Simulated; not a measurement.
# HoNb3I: from a guess to a relaxed structure

Where does this trial cell of HoNb3I go when cell and atoms are let free?

Computed with an electronic-structure code (DFT PBE, scalar-relativistic, plane waves, PAW; 4f electrons in the core of a trivalent norm-conserving potential, unless a step's input says otherwise).

2 further runs of the same task are left out: 1 that didn't finish, 1 set aside as unsound or not needed. Runs told in other sessions of the task aren't counted.

## Step 1: The system as given

It takes space group Pm-3m (No. 221, cubic). Conventional cell: a = 4.876 Å, b = 4.876 Å, c = 4.876 Å, α = 90.00°, β = 90.00°, γ = 90.00°. Ho (site symmetry m-3m) is surrounded by 12 Nb at 3.45 Å. Around Nb (site symmetry 4/mmm) lie 2 I at 2.44 Å. I (site symmetry m-3m) is surrounded by 6 Nb at 2.44 Å.

Structure file:

```xyz
5
Lattice="4.8757 0.0000 0.0000 0.0000 4.8757 0.0000 0.0000 0.0000 4.8757" Properties=species:S:1:pos:R:3 pbc="T T T"
Ho    0.0000    0.0000    0.0000
Nb    2.4379    2.4379    0.0000
Nb    2.4379    0.0000    2.4379
Nb    0.0000    2.4379    2.4379
I     2.4379    2.4379    2.4379
```

A structure generator made this guess: species swapped into a database cell of Sc3InN (Pm-3m, No. 221), with Nb on the Sc sites, Ho on the In sites and I on the N sites. The dimensions are guesses.

## Step 2: Probe: one point on a coarse mesh

The input, input.yaml:

```yaml
crystal:
  lattice:
    - [4.87570576, 0.0, 0.0]
    - [0.0, 4.87570576, 0.0]
    - [0.0, 0.0, 4.87570576]
  atoms:
    - { symbol: Ho, position: [0.0, 0.0, 0.0] }
    - { symbol: Nb, position: [0.5, 0.5, 0.0] }
    - { symbol: Nb, position: [0.5, 0.0, 0.5] }
    - { symbol: Nb, position: [0.0, 0.5, 0.5] }
    - { symbol: I, position: [0.5, 0.5, 0.5] }
basis:
  ecutwfc: 690
kpoints:
  mp_grid: { grid: [4, 4, 4] }
hamiltonian:
  xc: pbe
  pseudopotentials:
    kind: paw
    paw: { Ho: "pseudopotentials/pbe/nc/lanthanide_3plus/Ho.nc.paw" }
scf:
  occupations: { method: gaussian, width: 0.1 }
  lower_state_search: "off"
output:
  forces: true
  stress: true
  eigenvalues: true
```

Launch:

```console
> dft run input.yaml --threads 1 --pin off --max-ram 2560MiB --backend cpu --events-out ev --progress --plain --runs-dir out
```

Log (excerpt; [...] marks lines left out):

```text
Warning: RAYON_NUM_THREADS=1 ignored (pool sized by the plan → 1); use --threads N
Ho: read from a norm-conserving record beside PAW files; such a site has no one-centre terms, and under a hybrid no exact exchange with its core (scaled_semilocal), whatever hamiltonian.pseudopotentials.frozen_core_exchange says
[...]
Pseudopotentials: kind: paw
Pseudopotential: Ho, nc, valence charge 11, recommended cutoff 680.284656 eV (normal), <dir>
Pseudopotential: Nb, paw, valence charge 13, recommended cutoff 420 eV (normal), Nb.paw
Pseudopotential: I, paw, valence charge 17, recommended cutoff 420 eV (normal), I.paw
Functional definition: PBE
[...]
Crystal: 5 atoms, lattice volume = 115.908 Å³
[...]
SCF converged after 8 iterations
Free energy (F): -22364.604776 eV
[...]
E sigma→0 (E₀):  -22364.590059 eV
Entropy (-TS):   -0.029433 eV (-5.887 meV/atom)
Fermi energy:    14.041672 eV
[...]
--- Forces (eV/Å), atoms counted from 1 ---
  atom   1  Ho    -0.00000000     0.00000000     0.00000000
  atom   2  Nb     0.00000000     0.00000000    -0.00000000
  atom   3  Nb     0.00000000    -0.00000000     0.00000000
  atom   4  Nb     0.00000000    -0.00000000     0.00000000
  atom   5  I      0.00000000     0.00000000     0.00000000
[...]
--- Stress (GPa, compression-positive) ---
       13.582348       0.000000       0.000000
        0.000000      13.582348       0.000000
        0.000000       0.000000      13.582348
  P = ⅓ Tr σ = 13.5823 GPa (135.823 kbar)
--- Band table (eV; the first three rows and the last of 10) ---
[...]
```

Run time: 7.5 s. Hardware: 1 thread of Arm Neoverse V1, shared host; peak memory 0.44 GiB.

The probe gives pressure 13.6 GPa, largest force 0.00 eV/Å, gap on this mesh none (metal). A cheap, loose relaxation comes first.

## Step 3: Coarse relaxation

Changes to input.yaml since step 2:

```diff
@@ -27 +27,6 @@
   eigenvalues: true
+relax:
+  adjacent_minimum: "off"
+  f_tol: 0.04
+  max_steps: 70
+  cell: { stress_tol: 0.4 }
```

Launch:

```console
> dft run input.yaml --threads 1 --pin off --max-ram 2560MiB --backend cpu --events-out ev --progress --plain --runs-dir out
```

Log:

```text
Warning: RAYON_NUM_THREADS=1 ignored (pool sized by the plan → 1); use --threads N
Ho: read from a norm-conserving record beside PAW files; such a site has no one-centre terms, and under a hybrid no exact exchange with its core (scaled_semilocal), whatever hamiltonian.pseudopotentials.frozen_core_exchange says
Engine: dft, aarch64-unknown-linux-gnu
[... 5 set-up lines as earlier in the session ...]
  parameter kappa = 0.804
  parameter beta = 0.06672455060314922
  exchange = pbe_x(kappa = kappa, mu = beta*pi^2/3)
  correlation = pbe_c(beta = beta)
Crystal: 5 atoms, lattice volume = 115.908 Å³
Basis set: ecut = 690 eV, 4801 PW (Γ), exchange–correlation on 90×90×90 points (8 copies of the dense FFT grid, shifted against one another)
Bands: 41, of which v1, the nominal top of the filled ones, is band 34 counted from 1 (33 counted from 0)
Symmetry: 48 space group operations
Space group: Pm-3m (ITA 221), of the structure as read, at distance tolerance 4.9e-5 Å
k-points: 10 of 64
Non-local potential: Ho, projectors of the file, l = 0: 2, l = 1: 2, l = 2: 2, l = 3: 1
Non-local potential: Nb, projectors of the file, l = 0: 3, l = 1: 2, l = 2: 2, l = 3: 1
Non-local potential: I, projectors of the file, l = 0: 2, l = 1: 2, l = 2: 2, l = 3: 2
PAW form: soft (Blöchl's): semilocal exchange-correlation on the pseudo side does not see the compensation charge
PAW one-centre angular grid: Nb, 590 points (default); XC on 64 Gauss nodes
PAW one-centre angular grid: I, 590 points (default); XC on 64 Gauss nodes
Initial density: superposition of atomic densities (chi_scale 0.1, normalization cell, long waves kept (reshape's long-wave potential 0.00 eV rms))
Initial wavefunctions: pseudopotential atomic-orbital guess
Functional: x = pbe(κ = 0.804, μ = 0.2195149727645171), c = pbe(β = 0.06672455060314922)
SCF iter   1: F=—  HF=-22371.121180 eV  |F-HF|=—  |Δ(HF+E_count)|=         —  Δρ=8.75e-2  dr2=3.30e1  ethr=3.10e-3  ⟨swp⟩=5.7  Hψ=1735  notcnv=0
preconditioner: auto → Kerker (q_TF=auto, 2.490 Å⁻¹)  [metal: Δε(μ)=0.060 eV  Ē_g=4.931 eV  σ=0.100 eV  W_gap=0.31  n_scr=26 (ndim 8)  ℏωp=17.2 eV  f_vac=0.000  D(μ)=3.55/eV (n_scr^D=26)]
SCF iter   2: F=—  HF=-22366.391231 eV  |F-HF|=—  |Δ(HF+E_count)|=    4.73e0  Δρ=4.18e-2  dr2=6.80e0  ethr=3.10e-3  ⟨swp⟩=3.1  Hψ=883  notcnv=0  defer=17
preconditioner: auto → Resta (q_TF=auto, 2.490 Å⁻¹)  ε∞=12.2  [insulator: Δε(μ)=0.143 eV  Ē_g=5.155 eV  σ=0.100 eV  W_gap=0.67  n_scr=26 (ndim 8)  ℏωp=17.2 eV  f_vac=0.000  D(μ)=3.28/eV (n_scr^D=26)  ε∞_Penn≈12.2]
SCF iter   3: F=—  HF=-22364.743793 eV  |F-HF|=—  |Δ(HF+E_count)|=    1.65e0  Δρ=1.19e-2  dr2=5.36e-1  ethr=3.10e-3  ⟨swp⟩=2.9  Hψ=684  notcnv=0  defer=18
SCF iter   4: F=—  HF=-22364.606694 eV  |F-HF|=—  |Δ(HF+E_count)|=   1.37e-1  Δρ=2.95e-3  dr2=7.39e-3  ethr=8.00e-4  ⟨swp⟩=2.9  Hψ=785  notcnv=0  defer=18
SCF iter   5: F=—  HF=-22364.605053 eV  |F-HF|=—  |Δ(HF+E_count)|=   1.64e-3  Δρ=9.17e-4  dr2=1.46e-3  ethr=1.10e-5  ⟨swp⟩=2.5  Hψ=706  notcnv=0  defer=18
SCF iter   6: F=—  HF=-22364.604865 eV  |F-HF|=—  |Δ(HF+E_count)|=   1.88e-4  Δρ=2.32e-4  dr2=9.59e-5  ethr=2.17e-6  ⟨swp⟩=2.0  Hψ=518  notcnv=0  defer=18
SCF iter   7: F=—  HF=-22364.604776 eV  |F-HF|=—  |Δ(HF+E_count)|=   8.96e-5  Δρ=5.26e-5  dr2=3.39e-6  ethr=1.43e-7  ⟨swp⟩=2.0  Hψ=669  notcnv=0  defer=18
SCF iter   8: F=-22364.604776 eV  HF=-22364.604776 eV  |F-HF|=6.63e-9  |Δ(HF+E_count)|=   3.68e-8  Δρ=9.31e-6  dr2=9.61e-8  ethr=1.49e-10  ⟨swp⟩=14.3  Hψ=2796  notcnv=0
SCF 1 converged in 8 iterations: F = -22364.604776 eV  dr2 = 9.61e-8
relax step   1: F+E_penalty+E_count = -22364.60477576 eV  Δ(F+E_penalty+E_count) = +0.000e0 eV  max|allowed force component| = 2.630e-29 eV/Å  Δτ_max = 0.0000 Å  P = +13.582 GPa  Ω = 115.908 Å³  (8 SCF iters, dr2 threshold 1.00e-7 eV, accepted)
Crystal: 5 atoms, lattice volume = 133.699 Å³
Basis set: ecut = 690 eV, 5449 PW (Γ), exchange–correlation on 90×90×90 points (8 copies of the dense FFT grid, shifted against one another)
Initial density: handed on by an earlier stage of this run
Initial wavefunctions: those handed on with the density
iter 1 solved again at ethr=5.03e-4 eV; its pass at ethr=3.10e-3 eV (dr2=3.37e-1 eV) is discarded
SCF iter   1: F=—  HF=-22365.127102 eV  |F-HF|=—  |Δ(HF+E_count)|=         —  Δρ=7.97e-3  dr2=3.35e-1  ethr=5.03e-4  ⟨swp⟩=1.5  Hψ=2493  notcnv=0
preconditioner: auto → Kerker (q_TF=auto, 2.432 Å⁻¹)  [metal: Δε(μ)=0.017 eV  Ē_g=4.034 eV  σ=0.100 eV  W_gap=0.10  n_scr=26 (ndim 8)  ℏωp=15.5 eV  f_vac=0.000  D(μ)=8.57/eV (n_scr^D=80)]
SCF iter   2: F=—  HF=-22365.079937 eV  |F-HF|=—  |Δ(HF+E_count)|=   4.72e-2  Δρ=4.58e-3  dr2=1.04e-1  ethr=5.00e-4  ⟨swp⟩=2.1  Hψ=521  notcnv=0
SCF iter   3: F=—  HF=-22365.058782 eV  |F-HF|=—  |Δ(HF+E_count)|=   2.12e-2  Δρ=8.41e-4  dr2=1.26e-3  ethr=1.56e-4  ⟨swp⟩=2.7  Hψ=677  notcnv=0
SCF iter   4: F=—  HF=-22365.058610 eV  |F-HF|=—  |Δ(HF+E_count)|=   1.73e-4  Δρ=2.63e-4  dr2=2.57e-4  ethr=1.88e-6  ⟨swp⟩=2.7  Hψ=814  notcnv=0  defer=1
SCF iter   5: F=—  HF=-22365.058515 eV  |F-HF|=—  |Δ(HF+E_count)|=   9.41e-5  Δρ=1.06e-4  dr2=3.79e-5  ethr=3.84e-7  ⟨swp⟩=2.1  Hψ=519  notcnv=0  defer=1
SCF iter   6: F=—  HF=-22365.058509 eV  |F-HF|=—  |Δ(HF+E_count)|=   6.05e-6  Δρ=2.29e-5  dr2=1.05e-6  ethr=5.66e-8  ⟨swp⟩=2.0  Hψ=549  notcnv=0  defer=1
SCF iter   7: F=-22365.058509 eV  HF=-22365.058509 eV  |F-HF|=1.82e-7  |Δ(HF+E_count)|=   6.34e-8  Δρ=7.93e-6  dr2=2.21e-7  ethr=7.46e-10  ⟨swp⟩=12.9  Hψ=2206  notcnv=0
SCF 2 converged in 7 iterations: F = -22365.058509 eV  dr2 = 2.21e-7
relax step   2: F+E_penalty+E_count = -22365.05850913 eV  Δ(F+E_penalty+E_count) = -4.537e-1 eV  max|allowed force component| = 2.514e-29 eV/Å  Δτ_max = 0.0000 Å  P = -3.314 GPa  Ω = 133.699 Å³  energy of the carried Pulay correction = -2.781e-4 eV  (7 SCF iters, dr2 threshold 5.00e-7 eV, accepted)
Crystal: 5 atoms, lattice volume = 129.793 Å³
Basis set: ecut = 690 eV, 5377 PW (Γ), exchange–correlation on 90×90×90 points (8 copies of the dense FFT grid, shifted against one another)
iter 1 solved again at ethr=2.17e-5 eV; its pass at ethr=3.10e-3 eV (dr2=1.45e-2 eV) is discarded
SCF iter   1: F=—  HF=-22365.110164 eV  |F-HF|=—  |Δ(HF+E_count)|=         —  Δρ=1.71e-3  dr2=1.47e-2  ethr=2.17e-5  ⟨swp⟩=1.9  Hψ=2297  notcnv=0
preconditioner: auto → Kerker (q_TF=auto, 2.444 Å⁻¹)  [metal: Δε(μ)=0.071 eV  Ē_g=5.005 eV  σ=0.100 eV  W_gap=0.38  n_scr=26 (ndim 8)  ℏωp=16.3 eV  f_vac=0.000  D(μ)=7.93/eV (n_scr^D=80)]
SCF iter   2: F=—  HF=-22365.108096 eV  |F-HF|=—  |Δ(HF+E_count)|=   2.07e-3  Δρ=9.61e-4  dr2=4.48e-3  ethr=2.17e-5  ⟨swp⟩=1.9  Hψ=487  notcnv=0
SCF iter   3: F=—  HF=-22365.107316 eV  |F-HF|=—  |Δ(HF+E_count)|=   7.80e-4  Δρ=1.79e-4  dr2=5.21e-5  ethr=6.69e-6  ⟨swp⟩=2.1  Hψ=542  notcnv=0
SCF iter   4: F=—  HF=-22365.107237 eV  |F-HF|=—  |Δ(HF+E_count)|=   7.88e-5  Δρ=6.82e-5  dr2=1.48e-5  ethr=7.77e-8  ⟨swp⟩=3.3  Hψ=863  notcnv=0
SCF iter   5: F=—  HF=-22365.107235 eV  |F-HF|=—  |Δ(HF+E_count)|=   2.24e-6  Δρ=2.22e-5  dr2=1.11e-6  ethr=2.21e-8  ⟨swp⟩=2.2  Hψ=593  notcnv=0
SCF iter   6: F=-22365.107235 eV  HF=-22365.107235 eV  |F-HF|=6.70e-8  |Δ(HF+E_count)|=   2.00e-7  Δρ=7.93e-6  dr2=1.21e-7  ethr=7.46e-10  ⟨swp⟩=8.7  Hψ=2009  notcnv=0
SCF 3 converged in 6 iterations: F = -22365.107235 eV  dr2 = 1.21e-7
relax step   3: F+E_penalty+E_count = -22365.10723453 eV  Δ(F+E_penalty+E_count) = -4.873e-2 eV  max|allowed force component| = 1.523e-29 eV/Å  Δτ_max = 0.0000 Å  P = -0.605 GPa  Ω = 129.793 Å³  energy of the carried Pulay correction = -2.205e-4 eV  (6 SCF iters, dr2 threshold 5.00e-7 eV, accepted)
Crystal: 5 atoms, lattice volume = 128.951 Å³
iter 1 solved again at ethr=9.13e-7 eV; its pass at ethr=3.10e-3 eV (dr2=6.12e-4 eV) is discarded
SCF iter   1: F=—  HF=-22365.108952 eV  |F-HF|=—  |Δ(HF+E_count)|=         —  Δρ=3.67e-4  dr2=6.74e-4  ethr=9.13e-7  ⟨swp⟩=3.0  Hψ=2213  notcnv=0
preconditioner: auto → Kerker (q_TF=auto, 2.446 Å⁻¹)  [metal: Δε(μ)=0.071 eV  Ē_g=5.033 eV  σ=0.100 eV  W_gap=0.38  n_scr=26 (ndim 8)  ℏωp=16.3 eV  f_vac=0.000  D(μ)=7.82/eV (n_scr^D=80)]
SCF iter   2: F=—  HF=-22365.108864 eV  |F-HF|=—  |Δ(HF+E_count)|=   8.75e-5  Δρ=2.05e-4  dr2=1.97e-4  ethr=9.13e-7  ⟨swp⟩=2.0  Hψ=443  notcnv=0
SCF iter   3: F=—  HF=-22365.108744 eV  |F-HF|=—  |Δ(HF+E_count)|=   1.20e-4  Δρ=3.49e-5  dr2=2.70e-6  ethr=2.95e-7  ⟨swp⟩=2.2  Hψ=546  notcnv=0
iter 4 did not close the SCF: its close was put off for the readings that it lacked (scf_convergence_deferred on its scf_iter line)
SCF iter   4: F=-22365.108744 eV  HF=-22365.108744 eV  |F-HF|=1.45e-7  |Δ(HF+E_count)|=   2.36e-7  Δρ=1.12e-5  dr2=3.07e-7  ethr=4.03e-9  ⟨swp⟩=3.0  Hψ=778  notcnv=0
iter 5 did not close the SCF: its close was put off for the readings that it lacked (scf_convergence_deferred on its scf_iter line)
SCF iter   5: F=-22365.108744 eV  HF=-22365.108744 eV  |F-HF|=2.13e-8  |Δ(HF+E_count)|=   2.31e-8  Δρ=3.69e-6  dr2=3.38e-8  ethr=4.58e-10  ⟨swp⟩=2.2  Hψ=652  notcnv=0
SCF iter   6: F=-22365.108744 eV  HF=-22365.108744 eV  |F-HF|=4.91e-10  |Δ(HF+E_count)|=   4.88e-9  Δρ=8.59e-7  dr2=1.59e-9  ethr=5.04e-11  ⟨swp⟩=5.1  Hψ=1717  notcnv=0
SCF 4 converged in 6 iterations: F = -22365.108744 eV  dr2 = 1.59e-9
relax step   4: F+E_penalty+E_count = -22365.10874412 eV  Δ(F+E_penalty+E_count) = -1.510e-3 eV  max|allowed force component| = 2.101e-29 eV/Å  Δτ_max = 0.0000 Å  P = +0.039 GPa  Ω = 128.951 Å³  energy of the carried Pulay correction = -2.078e-4 eV  (6 SCF iters, dr2 threshold 5.00e-7 eV, accepted)
Initial wavefunctions: pseudopotential atomic-orbital guess (no wavefunctions were taken with the density)
iter 1 solved again at ethr=5.95e-8 eV; its pass at ethr=3.10e-3 eV (dr2=3.98e-5 eV) is discarded
SCF iter   1: F=—  HF=-22365.109428 eV  |F-HF|=—  |Δ(HF+E_count)|=         —  Δρ=1.37e-4  dr2=6.88e-7  ethr=5.95e-8  ⟨swp⟩=4.8  Hψ=3480  notcnv=0
preconditioner: auto → Kerker (q_TF=auto, 2.446 Å⁻¹)  [metal: Δε(μ)=0.070 eV  Ē_g=5.035 eV  σ=0.100 eV  W_gap=0.38  n_scr=26 (ndim 8)  ℏωp=16.3 eV  f_vac=0.000  D(μ)=7.82/eV (n_scr^D=80)]
SCF iter   2: F=—  HF=-22365.109409 eV  |F-HF|=—  |Δ(HF+E_count)|=   1.84e-5  Δρ=6.95e-5  dr2=1.84e-7  ethr=1.03e-9  ⟨swp⟩=2.2  Hψ=659  notcnv=0
iter 3 did not close the SCF: its close was put off for the readings that it lacked (scf_convergence_deferred on its scf_iter line)
SCF iter   3: F=-22365.109433 eV  HF=-22365.109433 eV  |F-HF|=1.98e-9  |Δ(HF+E_count)|=   2.35e-5  Δρ=9.49e-7  dr2=3.92e-10  ethr=2.75e-10  ⟨swp⟩=2.1  Hψ=669  notcnv=0
iter 4 did not close the SCF: its close was put off for the readings that it lacked (scf_convergence_deferred on its scf_iter line)
SCF iter   4: F=-22365.109433 eV  HF=-22365.109433 eV  |F-HF|=5.82e-11  |Δ(HF+E_count)|=   1.89e-9  Δρ=1.96e-7  dr2=1.08e-10  ethr=1.00e-12  ⟨swp⟩=3.1  Hψ=835  notcnv=0
iter 5 did not close the SCF: its close was put off for the readings that it lacked (scf_convergence_deferred on its scf_iter line)
SCF iter   5: F=-22365.109433 eV  HF=-22365.109433 eV  |F-HF|=1.09e-11  |Δ(HF+E_count)|=  3.64e-12  Δρ=8.24e-8  dr2=1.84e-11  ethr=1.00e-12  ⟨swp⟩=1.0  Hψ=410  notcnv=0
iter 6 did not close the SCF: its close was put off for the readings that it lacked (scf_convergence_deferred on its scf_iter line)
SCF iter   6: F=-22365.109433 eV  HF=-22365.109433 eV  |F-HF|=0.00e0  |Δ(HF+E_count)|=    0.00e0  Δρ=1.60e-8  dr2=3.09e-13  ethr=1.00e-12  ⟨swp⟩=1.0  Hψ=410  notcnv=0
SCF iter   7: F=-22365.109433 eV  HF=-22365.109433 eV  |F-HF|=0.00e0  |Δ(HF+E_count)|=  3.64e-12  Δρ=8.22e-9  dr2=3.59e-13  ethr=1.00e-12  ⟨swp⟩=3.4  Hψ=1191  notcnv=0
SCF 5 converged in 7 iterations: F = -22365.109433 eV  dr2 = 3.59e-13
relax step   5: F+E_penalty+E_count = -22365.10943277 eV  Δ(F+E_penalty+E_count) = -6.886e-4 eV  max|allowed force component| = 2.693e-29 eV/Å  Δτ_max = 0.0000 Å  P = +0.054 GPa  Ω = 128.951 Å³  stress off target by 5.40e-2 GPa  SCF on the basis re-selected at this cell (its energy is not comparable with the rows above)  (7 SCF iters)
basis re-selected at this cell: Δ(F+E_penalty+E_count) = -6.886e-4 eV, ΔP = +0.015 GPa vs the last step (what re-selecting the basis moved, of the pressure what is left beyond the Pulay correction that the steps carried, after the strain that the cell walked since its last selection, with what the two solves' SCF thresholds leave and, on support functions, any second-order correction that the steps lacked; it is no measure of the basis error at this ecutwfc). This SCF's stress stands 5.40e-2 GPa from its target on what of the cell is left free (relax.cell.stress_tol is 4.00e-1 GPa) and its largest allowed force component is 2.69e-29 eV/Å (relax.f_tol is 4.00e-2 eV/Å): within both
SCF converged after 7 iterations
Free energy (F): -22365.109433 eV
Harris-Foulkes:  -22365.109433 eV  (|F-HF|=0.00e0)
Internal energy: -22365.070316 eV  (E = F + TS)
E sigma→0 (E₀):  -22365.089874 eV
Entropy (-TS):   -0.039117 eV (-7.823 meV/atom)
Fermi energy:    12.383347 eV
--- Per-component energies (eV) ---
  E_band       = -872.726701
  E_kinetic    = 1661.048704
  E_local      = -5793.241877  (includes V_loc(G=0)·N_el)
  E_nonlocal   = 289.916869
  E_hartree    = 2337.911960
  E_xc         = -950.287048
  E_vxc        = -963.813646  (∫ρ·V_xc dr)
  E_paw        = -14039.830774  (= ΣΔE_a)
  E_vpaw       = -742.460620  (= ΣTr[D̂ρ^β])
  E_aug_tail   = -0.000015  (compensation charges beyond the density's cutoff)
  E_ewald      = -5870.588134
  E_smearing   = -0.039117  (= −TS)
  E_closure    = -0.000000  (closes the sum)
  Σ components = -22365.109433   (vs F -22365.109433, Δ=0.00e0)
--- Forces (eV/Å), atoms counted from 1 ---
  atom   1  Ho     0.00000000     0.00000000     0.00000000
  atom   2  Nb     0.00000000    -0.00000000     0.00000000
  atom   3  Nb     0.00000000    -0.00000000     0.00000000
  atom   4  Nb     0.00000000     0.00000000     0.00000000
  atom   5  I     -0.00000000     0.00000000     0.00000000
  max |Σ_I F_I| component: 4.04e-29 eV/Å
--- Stress (GPa, compression-positive) ---
        0.053960       0.000000      -0.000000
        0.000000       0.053960      -0.000000
       -0.000000      -0.000000       0.053960
  P = ⅓ Tr σ = 0.0540 GPa (0.540 kbar)
--- Band table (eV; the first three rows and the last of 10) ---
  k-point 0: bands = ["-42.5997", "-42.5814", "-42.5814", "-37.0454", "-35.3086", "-35.3086", "-35.2462", "-35.2462", "-35.2462", "-18.9556", "-18.9556", "-18.9556", "-18.5998", "-18.5998", "-18.5998", "-18.5967", "-18.5967", "-18.5967", "-11.7626", "-11.7626", "-11.7626", "-4.1513", "7.2685", "7.2685", "7.2685", "8.2673", "9.9335", "9.9335", "9.9335", "10.4665", "10.4665", "12.2005", "12.2005", "12.6543", "12.6543", "12.6543", "14.6377", "14.6377", "14.6377", "14.8196", "15.7845"]
  k-point 1: bands = ["-42.5968", "-42.5822", "-42.5814", "-37.0454", "-35.3145", "-35.3086", "-35.2463", "-35.2463", "-35.2462", "-18.9505", "-18.9505", "-18.9438", "-18.6104", "-18.6028", "-18.6028", "-18.5979", "-18.5979", "-18.5974", "-11.7673", "-11.7634", "-11.7634", "-3.9230", "5.9165", "7.0287", "7.0287", "8.7851", "10.0779", "10.4330", "10.4330", "10.6054", "10.8365", "12.2298", "12.3428", "12.7009", "12.8767", "12.8767", "14.1728", "14.1728", "14.2861", "14.6388", "15.1287"]
  k-point 2: bands = ["-42.5935", "-42.5835", "-42.5814", "-37.0454", "-35.3204", "-35.3086", "-35.2464", "-35.2464", "-35.2462", "-18.9453", "-18.9453", "-18.9313", "-18.6218", "-18.6071", "-18.6071", "-18.5981", "-18.5979", "-18.5979", "-11.7719", "-11.7641", "-11.7641", "-3.6696", "4.9151", "6.8351", "6.8351", "9.6730", "10.1952", "10.2619", "10.9607", "10.9607", "11.4015", "12.0042", "12.2578", "12.5742", "13.2279", "13.2279", "13.4813", "13.6717", "13.6717", "14.4209", "14.4209"]
  k-point 9: bands = ["-42.5834", "-42.5834", "-42.5834", "-37.0453", "-35.3262", "-35.3262", "-35.2465", "-35.2465", "-35.2465", "-19.1998", "-18.7902", "-18.7902", "-18.6674", "-18.6674", "-18.6674", "-18.5488", "-18.5488", "-18.5488", "-11.7663", "-11.7663", "-11.7663", "-2.6277", "4.5423", "4.5423", "4.5423", "10.0582", "11.0436", "11.0436", "11.0436", "12.0691", "12.0691", "12.0691", "12.4600", "12.4600", "12.4600", "13.2177", "13.2177", "14.5160", "14.5160", "14.5160", "14.8496"]
--- Relaxed structure (4 steps of the walk, 4 accepted, 1 SCFs on fresh bases) ---
  F+E_penalty+E_count = -22365.10943277 eV   max|allowed force component| = 2.693e-29 eV/Å   (the final SCF, on the basis selected at the relaxed cell)
  cell:  # Å, volume = 128.9515 Å³
    - [5.0521409920543405, -2.4716100952969525e-33, 6.419766481290786e-34]
    - [-1.9580287767936893e-33, 5.0521409920543405, 6.419766481290786e-35]
    - [6.419766481290786e-34, 6.419766481290786e-35, 5.0521409920543405]
  atoms:
    - { symbol: Ho, position: [3.127125823860863e-36, -1.6664288931475776e-36, -5.3490310150098585e-37] }
    - { symbol: Nb, position: [0.5, 0.5, 2.8802474696921595e-37] }
    - { symbol: Nb, position: [0.5, 1.4195505385669808e-36, 0.5] }
    - { symbol: Nb, position: [5.5547629765308e-37, 0.5, 0.5] }
    - { symbol: I, position: [0.5, 0.5, 0.5] }
```

Run time: 41 s. Hardware: 1 thread of Arm Neoverse V1, shared host; peak memory 0.47 GiB.

Relaxation path:

```
step  E - E(step 1) (eV/cell)  largest force component (eV/Å)  pressure (GPa)  volume (Å³)
   1                   0.0000                          0.0000           13.58       115.91
   2                  -0.4537                          0.0000           -3.31       133.70
   3                  -0.5025                          0.0000           -0.61       129.79
   4                  -0.5040                          0.0000            0.04       128.95
   5                  -0.5047                          0.0000            0.05       128.95
```

Step 1 is the start. Step 5 repeats the geometry before it on a plane-wave basis chosen anew for that cell, so its energy need not be comparable with the rows above.

|  | before | after | change |
| --- | --- | --- | --- |
| a (Å) | 4.876 | 5.052 | +3.6 % |
| b (Å) | 4.876 | 5.052 | +3.6 % |
| c (Å) | 4.876 | 5.052 | +3.6 % |
| volume (Å³/atom) | 23.18 | 25.79 | +11.3 % |
| shortest distance (Å) | 2.438 | 2.526 | +3.6 % |
| space group (0.01 Å) | Pm-3m | Pm-3m | same |

Forces and stress were held to the start's 48 operations: a distortion of lower symmetry was not tested.

[end of part 1 of 3]
